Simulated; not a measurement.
# Fe2B (I4/mcm): equation of state, part 2 of 4

Aim: the bulk modulus of Fe2B (I4/mcm) from energies at several volumes around the relaxed one, with shape and atoms relaxed at each.

DFT r²SCAN, scalar-relativistic, plane waves, PAW.

### Step 3. Scaling the volume by 1.020

The COD entry's cell or inner coordinates are ideal or old and differ from later refinements, so a difference from it is no clean test against experiment.

File input.yaml:

```yaml
crystal:
  lattice:
    - [-2.5618707777, 2.5618707777, 2.1331623929]
    - [2.5618707777, -2.5618707777, 2.1331623929]
    - [2.5618707777, 2.5618707777, -2.1331623929]
  atoms:
    - { symbol: Fe, position: [0.1676081062, 0.6676081062, 0.8352162124], spin: 2.7 }
    - { symbol: Fe, position: [0.3323918938, 0.1676081062, 0.5], spin: 2.7 }
    - { symbol: Fe, position: [0.8323918938, 0.3323918938, 0.1647837876], spin: 2.7 }
    - { symbol: Fe, position: [0.6676081062, 0.8323918938, 0.5], spin: 2.7 }
    - { symbol: B, position: [0.75, 0.75, 0.0] }
    - { symbol: B, position: [0.25, 0.25, 0.0] }
basis:
  ecutwfc: 500
  ecutrho_ratio: 4
kpoints:
  mp_grid: { grid: [12, 12, 12] }
hamiltonian:
  xc: r2scan
scf:
  occupations: { method: gaussian, width: 0.05 }
output:
  forces: true
  stress: true
  eigenvalues: true
  populations: true
magnetization:
  spin_polarized: true
relax:
  f_tol: 0.01
  max_steps: 40
  cell: { stress_tol: 0.1, fix: [volume] }
```

On the command line:

```sh
$ dft run input.yaml --threads 4 --pin off --max-ram 10240MiB --backend cpu --events-out ev --progress --plain --runs-dir out
```

The log of the run:

```text
Warning: RAYON_NUM_THREADS=4 ignored (pool sized by the plan → 4); use --threads N
Engine: dft, x86_64-unknown-linux-gnu
Pseudopotentials: kind: paw
Pseudopotential: Fe, paw, valence charge 16, recommended cutoff 500 eV (meta_gga), Fe.paw
Pseudopotential: B, paw, valence charge 3, recommended cutoff 500 eV (meta_gga), B.paw
Functional definition: r2SCAN
  parameter k0 = 0.174
  parameter k1 = 0.065
  parameter a1 = 4.9479
  exchange = r2scan_x(k0 = k0, k1 = k1, a1 = a1)
  correlation = r2scan_c
Crystal: 6 atoms, lattice volume = 56.001 Å³
Basis set: ecut = 500 eV, 1439 PW (Γ), exchange–correlation on 128×128×128 points (64 copies of the dense FFT grid, shifted against one another)
Bands: 49, of which v1, the nominal top of the filled ones, is band 35 counted from 1 (34 counted from 0)
Symmetry: 16 space group operations
Space group: I4/mcm (ITA 140), of the structure as read, at distance tolerance 3.8e-5 Å
Magnetic group: BNS 140.541 (UNI 1201), of the structure as read, at distance tolerance 3.8e-5 Å
k-points: 163 of 1728
Non-local potential: Fe, projectors of the file, l = 0: 3, l = 1: 2, l = 2: 3, l = 3: 1
Non-local potential: B, projectors of the file, l = 0: 2, l = 1: 2, l = 2: 1
PAW form: soft (Blöchl's): semilocal exchange-correlation on the pseudo side does not see the compensation charge
PAW frozen core: Fe, regenerated for the run's functional (the file was generated under x = pbe(κ = 0.804, μ = 0.2195149727645171), c = pbe(β = 0.06672455060314922))
PAW frozen core: B, regenerated for the run's functional (the file was generated under x = pbe(κ = 0.804, μ = 0.2195149727645171), c = pbe(β = 0.06672455060314922))
PAW one-centre angular grid: Fe, 590 points (default); XC on 160 Gauss nodes
PAW one-centre angular grid: B, 302 points (default); XC on 160 Gauss nodes
Initial density: superposition of atomic densities (chi_scale 0.1, normalization cell)
Starting moments: Σ|m| = 10.8 μB on 4 of 6 sites
Initial wavefunctions: pseudopotential atomic-orbital guess
Functional: x = r2scan, c = r2scan; τ floored in thin density (d = 2e-4 eV/Å³)
SCF iter   1: F=—  HF=-18258.459062 eV  |F-HF|=—  |Δ(HF+E_count)|=         —  Δρ=9.61e-2 (↑5.13e-2 ↓9.61e-2)  dr2=1.01e1  dr2_τ=1.21e-1  dr2_m=3.52e-1  M=9.804 μB ∫|m|=10.591 μB  β_m=1.00  ethr=3.10e-3  ⟨swp⟩=5.6  Hψ=53830  notcnv=0  defer=7
Mixer restart at iter 1: flushing history
preconditioner: auto → Kerker (q_TF=auto, 2.832 Å⁻¹)  [metal: Δε(μ)=0.002 eV  Ē_g=9.024 eV  σ=0.050 eV  W_gap=0.02  n_scr=16 (ndim 8)  ℏωp=30.6 eV  f_vac=0.000  D(μ)=2.87/eV (n_scr^D=18)]
spin=Collinear: Kerker preconditioning applied to the charge; magnetization (m = ρ↑ − ρ↓) channel mixes plain (no charge-response kernel on spin).
SCF iter   2: F=—  HF=-18256.088106 eV  |F-HF|=—  |Δ(HF+E_count)|=    2.37e0  Δρ=3.85e-2 (↑1.54e-2 ↓3.85e-2)  dr2=1.55e0  dr2_τ=2.56e-2  dr2_m=1.10e-1  M=9.705 μB ∫|m|=11.034 μB  β_m=1.00  ethr=3.10e-3  ⟨swp⟩=3.6  Hψ=33296  notcnv=0  defer=1363  κ⁻¹=1.0e0(r=1)
SCF iter   3: F=—  HF=-18256.504926 eV  |F-HF|=—  |Δ(HF+E_count)|=   4.17e-1  Δρ=1.14e-2 (↑9.18e-3 ↓1.14e-2)  dr2=1.01e-1  dr2_τ=3.66e-3  dr2_m=3.00e-3  M=9.600 μB ∫|m|=11.196 μB  β_m=1.00  ethr=2.22e-3  ⟨swp⟩=2.0  Hψ=20842  notcnv=0  defer=1372  κ⁻¹=3.6e-2(r=2)
SCF iter   4: F=—  HF=-18256.996301 eV  |F-HF|=—  |Δ(HF+E_count)|=         —  Δρ=1.04e-2 (↑8.63e-3 ↓1.04e-2)  dr2=9.79e-2  dr2_τ=2.19e-3  dr2_m=7.28e-4  M=9.542 μB ∫|m|=11.139 μB  β_m=1.00  ethr=1.44e-4  ⟨swp⟩=3.2  Hψ=30425  notcnv=0  defer=1382
Mixer restart at iter 4: flushing history
SCF iter   5: F=—  HF=-18257.524093 eV  |F-HF|=—  |Δ(HF+E_count)|=   5.28e-1  Δρ=7.71e-3 (↑5.75e-3 ↓7.71e-3)  dr2=5.42e-2  dr2_τ=1.26e-3  dr2_m=7.15e-4  M=9.517 μB ∫|m|=11.103 μB  β_m=1.00  ethr=1.40e-4  ⟨swp⟩=3.3  Hψ=28465  notcnv=0  defer=1387  κ⁻¹=1.0e0(r=1)
SCF iter   6: F=—  HF=-18258.121760 eV  |F-HF|=—  |Δ(HF+E_count)|=   5.98e-1  Δρ=3.12e-3 (↑2.81e-3 ↓3.12e-3)  dr2=1.64e-2  dr2_τ=8.18e-5  dr2_m=1.01e-4  M=9.449 μB ∫|m|=11.012 μB  β_m=1.00  ethr=7.74e-5  ⟨swp⟩=3.1  Hψ=33896  notcnv=0  defer=1385  κ⁻¹=4.1e-2(r=2)
SCF iter   7: F=—  HF=-18258.120398 eV  |F-HF|=—  |Δ(HF+E_count)|=   1.36e-3  Δρ=2.54e-3 (↑2.42e-3 ↓2.54e-3)  dr2=1.15e-2  dr2_τ=6.49e-5  dr2_m=2.65e-5  M=9.420 μB ∫|m|=10.983 μB  β_m=1.00  ethr=2.34e-5  ⟨swp⟩=2.8  Hψ=28893  notcnv=0  defer=1387  κ⁻¹=6.5e-3(r=3)
SCF iter   8: F=—  HF=-18258.098493 eV  |F-HF|=—  |Δ(HF+E_count)|=   2.19e-2  Δρ=1.48e-3 (↑1.18e-3 ↓1.48e-3)  dr2=1.16e-3  dr2_τ=2.93e-5  dr2_m=1.00e-4  M=9.392 μB ∫|m|=10.964 μB  β_m=1.00  ethr=1.65e-5  ⟨swp⟩=2.1  Hψ=25329  notcnv=0  defer=1387  κ⁻¹=2.8e-3(r=4)
SCF iter   9: F=—  HF=-18258.123281 eV  |F-HF|=—  |Δ(HF+E_count)|=   2.48e-2  Δρ=8.75e-4 (↑6.15e-4 ↓8.75e-4)  dr2=7.47e-4  dr2_τ=4.78e-6  dr2_m=2.70e-5  M=9.423 μB ∫|m|=10.990 μB  β_m=1.00  ethr=1.66e-6  ⟨swp⟩=2.4  Hψ=31276  notcnv=0  defer=1387  κ⁻¹=1.0e-3(r=5)
SCF iter  10: F=—  HF=-18258.123411 eV  |F-HF|=—  |Δ(HF+E_count)|=   1.30e-4  Δρ=5.88e-4 (↑4.62e-4 ↓5.88e-4)  dr2=3.89e-4  dr2_τ=1.74e-6  dr2_m=4.96e-6  M=9.427 μB ∫|m|=10.992 μB  β_m=1.00  ethr=1.07e-6  ⟨swp⟩=1.0  Hψ=16006  notcnv=0  defer=1387  κ⁻¹=1.7e-4(r=6)
SCF iter  11: F=—  HF=-18258.123662 eV  |F-HF|=—  |Δ(HF+E_count)|=   2.51e-4  Δρ=3.35e-4 (↑2.46e-4 ↓3.35e-4)  dr2=1.33e-4  dr2_τ=4.48e-7  dr2_m=1.70e-6  M=9.429 μB ∫|m|=10.992 μB  β_m=1.00  ethr=5.56e-7  ⟨swp⟩=1.5  Hψ=20920  notcnv=0  defer=1387  κ⁻¹=5.2e-5(r=7)
SCF iter  12: F=—  HF=-18258.123618 eV  |F-HF|=—  |Δ(HF+E_count)|=   4.36e-5  Δρ=2.53e-4 (↑1.81e-4 ↓2.53e-4)  dr2=5.89e-5  dr2_τ=2.79e-7  dr2_m=1.22e-6  M=9.432 μB ∫|m|=10.994 μB  β_m=1.00  ethr=1.91e-7  ⟨swp⟩=2.0  Hψ=27380  notcnv=0  defer=1387  κ⁻¹=2.3e-5(r=8)
SCF iter  13: F=—  HF=-18258.123694 eV  |F-HF|=—  |Δ(HF+E_count)|=   7.52e-5  Δρ=7.29e-5 (↑3.60e-5 ↓7.29e-5)  dr2=2.97e-6  dr2_τ=4.42e-8  dr2_m=2.70e-7  M=9.430 μB ∫|m|=10.992 μB  β_m=1.00  ethr=8.41e-8  ⟨swp⟩=2.0  Hψ=25548  notcnv=0  defer=1386  κ⁻¹=9.4e-6(r=8)
SCF iter  14: F=—  HF=-18258.123698 eV  |F-HF|=—  |Δ(HF+E_count)|=   3.99e-6  Δρ=4.86e-5 (↑3.08e-5 ↓4.86e-5)  dr2=1.96e-6  dr2_τ=1.21e-8  dr2_m=6.93e-8  M=9.430 μB ∫|m|=10.992 μB  β_m=1.00  ethr=4.24e-9  ⟨swp⟩=1.9  Hψ=21051  notcnv=0  defer=1386  κ⁻¹=4.1e-6(r=8)
SCF iter  15: F=—  HF=-18258.123699 eV  |F-HF|=—  |Δ(HF+E_count)|=   1.70e-6  Δρ=1.77e-5 (↑1.59e-5 ↓1.77e-5)  dr2=2.56e-7  dr2_τ=2.46e-9  dr2_m=4.20e-9  M=9.430 μB ∫|m|=10.991 μB  β_m=1.00  ethr=2.80e-9  ⟨swp⟩=2.4  Hψ=24304  notcnv=0  defer=1386  κ⁻¹=2.6e-6(r=8)
SCF iter  16: F=—  HF=-18258.123700 eV  |F-HF|=—  |Δ(HF+E_count)|=   5.93e-7  Δρ=8.67e-6 (↑6.84e-6 ↓8.67e-6)  dr2=4.73e-8  dr2_τ=1.16e-9  dr2_m=7.50e-9  M=9.430 μB ∫|m|=10.991 μB  β_m=1.00  ethr=3.66e-10  ⟨swp⟩=2.0  Hψ=27425  notcnv=0  defer=1386  κ⁻¹=9.0e-6(r=8)
SCF iter  17: F=—  HF=-18258.123700 eV  |F-HF|=—  |Δ(HF+E_count)|=   7.66e-8  Δρ=4.15e-6 (↑3.83e-6 ↓4.15e-6)  dr2=8.38e-9  dr2_τ=3.16e-10  dr2_m=8.33e-10  M=9.430 μB ∫|m|=10.991 μB  β_m=1.00  ethr=6.76e-11  ⟨swp⟩=2.0  Hψ=26344  notcnv=0  defer=1386  κ⁻¹=4.7e-6(r=8)
SCF iter  18: F=—  HF=-18258.123700 eV  |F-HF|=—  |Δ(HF+E_count)|=   3.13e-8  Δρ=1.78e-6 (↑1.65e-6 ↓1.78e-6)  dr2=1.45e-9  dr2_τ=7.54e-11  dr2_m=6.72e-11  M=9.430 μB ∫|m|=10.991 μB  β_m=1.00  ethr=1.20e-11  ⟨swp⟩=2.1  Hψ=27487  notcnv=0  defer=1386  κ⁻¹=1.0e-6(r=8)
SCF iter  19: F=-18258.123700 eV  HF=-18258.123700 eV  |F-HF|=2.10e-9  |Δ(HF+E_count)|=   9.49e-9  Δρ=1.46e-6 (↑1.46e-6 ↓1.21e-6)  dr2=3.52e-9  dr2_τ=4.25e-11  dr2_m=6.18e-11  M=9.430 μB ∫|m|=10.991 μB  ethr=2.08e-12  ⟨swp⟩=7.7  Hψ=64388  notcnv=0
SCF 1 converged in 19 iterations: F = -18258.123700 eV  dr2 = 3.52e-9
relax step   1: F+E_penalty+E_count = -18258.12369982 eV  Δ(F+E_penalty+E_count) = +0.000e0 eV  max|allowed force component| = 1.708e-2 eV/Å  Δτ_max = 0.0000 Å  P = -4.389 GPa  Ω = 56.001 Å³  fix = [volume]  reactions: volume -4.389 GPa  (19 SCF iters, dr2 threshold 1.00e-7 eV, accepted)
[... 13 lines left out ...]
relax step   2: F+E_penalty+E_count = -18258.12384320 eV  Δ(F+E_penalty+E_count) = -1.434e-4 eV  max|allowed force component| = 1.017e-2 eV/Å  Δτ_max = 0.0008 Å  P = -4.370 GPa  Ω = 56.001 Å³  energy of the carried Pulay correction = +1.190e-15 eV  fix = [volume]  reactions: volume -4.370 GPa  (6 SCF iters, dr2 threshold 2.06e-7 eV, accepted)
[... 11 lines left out ...]
relax step   3: F+E_penalty+E_count = -18258.12392323 eV  Δ(F+E_penalty+E_count) = -8.003e-5 eV  max|allowed force component| = 1.637e-4 eV/Å  Δτ_max = 0.0012 Å  P = -4.345 GPa  Ω = 56.001 Å³  energy of the carried Pulay correction = -1.082e-17 eV  fix = [volume]  reactions: volume -4.345 GPa  (7 SCF iters, dr2 threshold 7.10e-8 eV, accepted)
[... 15 lines left out ...]
relax step   4: F+E_penalty+E_count = -18258.12392212 eV  Δ(F+E_penalty+E_count) = +1.108e-6 eV  max|allowed force component| = 2.686e-4 eV/Å  Δτ_max = 0.0000 Å  P = -4.346 GPa  Ω = 56.001 Å³  fix = [volume]  reactions: volume -4.346 GPa  stress off target by 4.83e-3 GPa on what of the cell is left free  SCF on the basis re-selected at this cell (its energy is not comparable with the rows above)  (10 SCF iters)
basis re-selected at this cell: Δ(F+E_penalty+E_count) = +1.108e-6 eV, ΔP = -0.001 GPa vs the last step (what re-selecting the basis moved, of the pressure what is left beyond the Pulay correction that the steps carried, after the strain that the cell walked since its last selection, with what the two solves' SCF thresholds leave and, on support functions, any second-order correction that the steps lacked; it is no measure of the basis error at this ecutwfc). This SCF's stress stands 4.83e-3 GPa from its target on what of the cell is left free (relax.cell.stress_tol is 1.00e-1 GPa) and its largest allowed force component is 2.69e-4 eV/Å (relax.f_tol is 1.00e-2 eV/Å): within both
SCF converged after 10 iterations
Stability not checked: this state was not tested for a lower state beside it, because the mixer in use, unlike msr1, does not test its closes by its own steps (another_mixer; see scf.mixing.algorithm and scf.lower_state_search)
Magnetization: 9.4277 μB (39.7138 up, 30.2862 down)
Absolute magnetization: 10.9895 μB (∫|ρ↑−ρ↓|, with the PAW one-centre terms)
Spin contamination: 0.3723 ħ² per cell (⟨S²⟩ above its minimum at these occupations)
Per-site moments (μB) at R_I (Å): [(2.4930729011746013, 0.9010111312216942), (2.493072901174601, 0.9010111312216942), (2.493072901174601, 0.901011131221694), (2.4930729011746, 0.9010111312216942), (-0.18260549248954058, 0.8813360258398886), (-0.182605492489541, 0.8813360258398886)]
Free energy (F): -18258.123922 eV
Harris-Foulkes:  -18258.123922 eV  (|F-HF|=0.00e0)
Internal energy: -18258.120458 eV  (E = F + TS)
E sigma→0 (E₀):  -18258.122190 eV
Entropy (-TS):   -0.003464 eV (-0.577 meV/atom)
Fermi energy:    18.168982 eV
--- Per-component energies (eV) ---
  E_band       = -928.929295
  E_kinetic    = 1495.766500
  E_local      = -8865.245359  (includes V_loc(G=0)·N_el)
  E_nonlocal   = 903.576776
  E_hartree    = 3761.263996
  E_xc         = -518.001641
  E_vxc        = -758.413992  (∫ρ·V_xc dr)
  E_paw        = -5669.026227  (= ΣΔE_a)
  E_vpaw       = -1279.553086  (= ΣTr[D̂ρ^β])
  E_aug_tail   = 0.001087  (compensation charges beyond the density's cutoff)
  E_vtau       = 52.410953  (kinetic-family band-sum trace: ∫τ·v_τ [+ j·A + Jᵃ·Aᵃ] dr)
  E_ewald      = -9365.260806
  E_core_change = -1.194784  (= ΣΔE_core)
  E_smearing   = -0.003464  (= −TS)
  E_closure    = 0.000000  (closes the sum)
  Σ components = -18258.123922   (vs F -18258.123922, Δ=0.00e0)
--- Forces (eV/Å), atoms counted from 1 ---
  atom   1  Fe     0.00026861     0.00026861     0.00000000
  atom   2  Fe     0.00026861    -0.00026861     0.00000000
  atom   3  Fe    -0.00026861    -0.00026861     0.00000000
  atom   4  Fe    -0.00026861     0.00026861     0.00000000
  atom   5  B     -0.00000000     0.00000000     0.00000000
  atom   6  B     -0.00000000     0.00000000     0.00000000
  max |Σ_I F_I| component: 1.39e-17 eV/Å
--- Stress (GPa, compression-positive) ---
       -4.348402       0.000000       0.000000
        0.000000      -4.348402       0.000000
        0.000000       0.000000      -4.341161
  P = ⅓ Tr σ = -4.3460 GPa (-43.460 kbar)
--- Band table (eV; the first three rows and the last of 326) ---
  k-point 0 ↑: bands = ["-74.3858", "-74.3489", "-74.3129", "-74.3129", "-39.1495", "-39.1495", "-39.1202", "-39.1192", "-39.1192", "-39.0987", "-39.0570", "-39.0427", "-38.9559", "-38.8745", "-38.8577", "-38.8577", "5.2896", "10.7755", "12.5106", "12.6900", "12.9294", "12.9294", "13.3596", "13.6203", "13.6203", "13.7865", "13.7865", "14.0670", "14.7406", "14.8183", "15.2271", "15.3533", "15.3533", "15.5533", "16.1811", "16.1811", "16.4980", "17.6397", "18.9482", "18.9482", "20.6877", "20.6877", "21.8615", "21.8736", "22.9890", "26.3054", "26.6057", "26.6057", "26.8936"]
[... 3 lines left out ...]
--- Relaxed structure (3 steps of the walk, 3 accepted, 1 SCFs on fresh bases) ---
  F+E_penalty+E_count = -18258.12392212 eV   max|allowed force component| = 2.686e-4 eV/Å   (the final SCF, on the basis selected at the relaxed cell)
  cell:  # Å, volume = 56.0013 Å³
    - [-2.5598256954150176, 2.5598256954150176, 2.136572183854275]
    - [2.5598256954150176, -2.5598256954150176, 2.136572183854275]
    - [2.5598256954150176, 2.5598256954150176, -2.136572183854275]
  atoms:
    - { symbol: Fe, position: [0.16788833730757674, 0.6678883373075768, 0.8357766746151536] }
    - { symbol: Fe, position: [0.33211166269242315, 0.1678883373075768, 0.49999999999999994] }
    - { symbol: Fe, position: [0.8321116626924231, 0.33211166269242326, 0.16422332538484635] }
    - { symbol: Fe, position: [0.6678883373075768, 0.8321116626924231, 0.4999999999999999] }
    - { symbol: B, position: [0.75, 0.75, 2.821381369487294e-20] }
    - { symbol: B, position: [0.25, 0.25, 2.8213813694872944e-20] }
--- Löwdin populations: 6 sites ---
  site symbol       q [e]    m [muB]
     0     Fe     15.4073     2.5441
     1     Fe     15.4073     2.5441
     2     Fe     15.4073     2.5441
     3     Fe     15.4073     2.5441
     4      B      3.8536    -0.2762
     5      B      3.8536    -0.2762
  spilling = 0.009482 (of n_electrons = 70.000000)
```

Wall time 4.7 min (4 threads of Intel Xeon at 2.50GHz (Skylake/Cascade Lake), shared host); peak memory 1.2 GiB.

The steps of the relaxation:

```
step  energy from step 1 (meV/atom)  largest force component (eV/Å)  pressure (GPa)  volume (Å³/atom)
   1                            0.0                           0.017           -4.39             9.334
   2                            0.0                           0.010           -4.37             9.334
   3                            0.0                           0.000           -4.35             9.334
   4                            0.0                           0.000           -4.35             9.334
```

Step 1 is the start. Step 4 repeats the geometry before it on a plane-wave basis chosen anew for the final cell, which leaves the energy as it was.

Read off: volume 9.334 Å³/atom, pressure -4.35 GPa, a metal on this mesh, moments in the atoms' spheres Fe 2.49; B -0.18 μB.

(Part 2 of 4 ends here.)
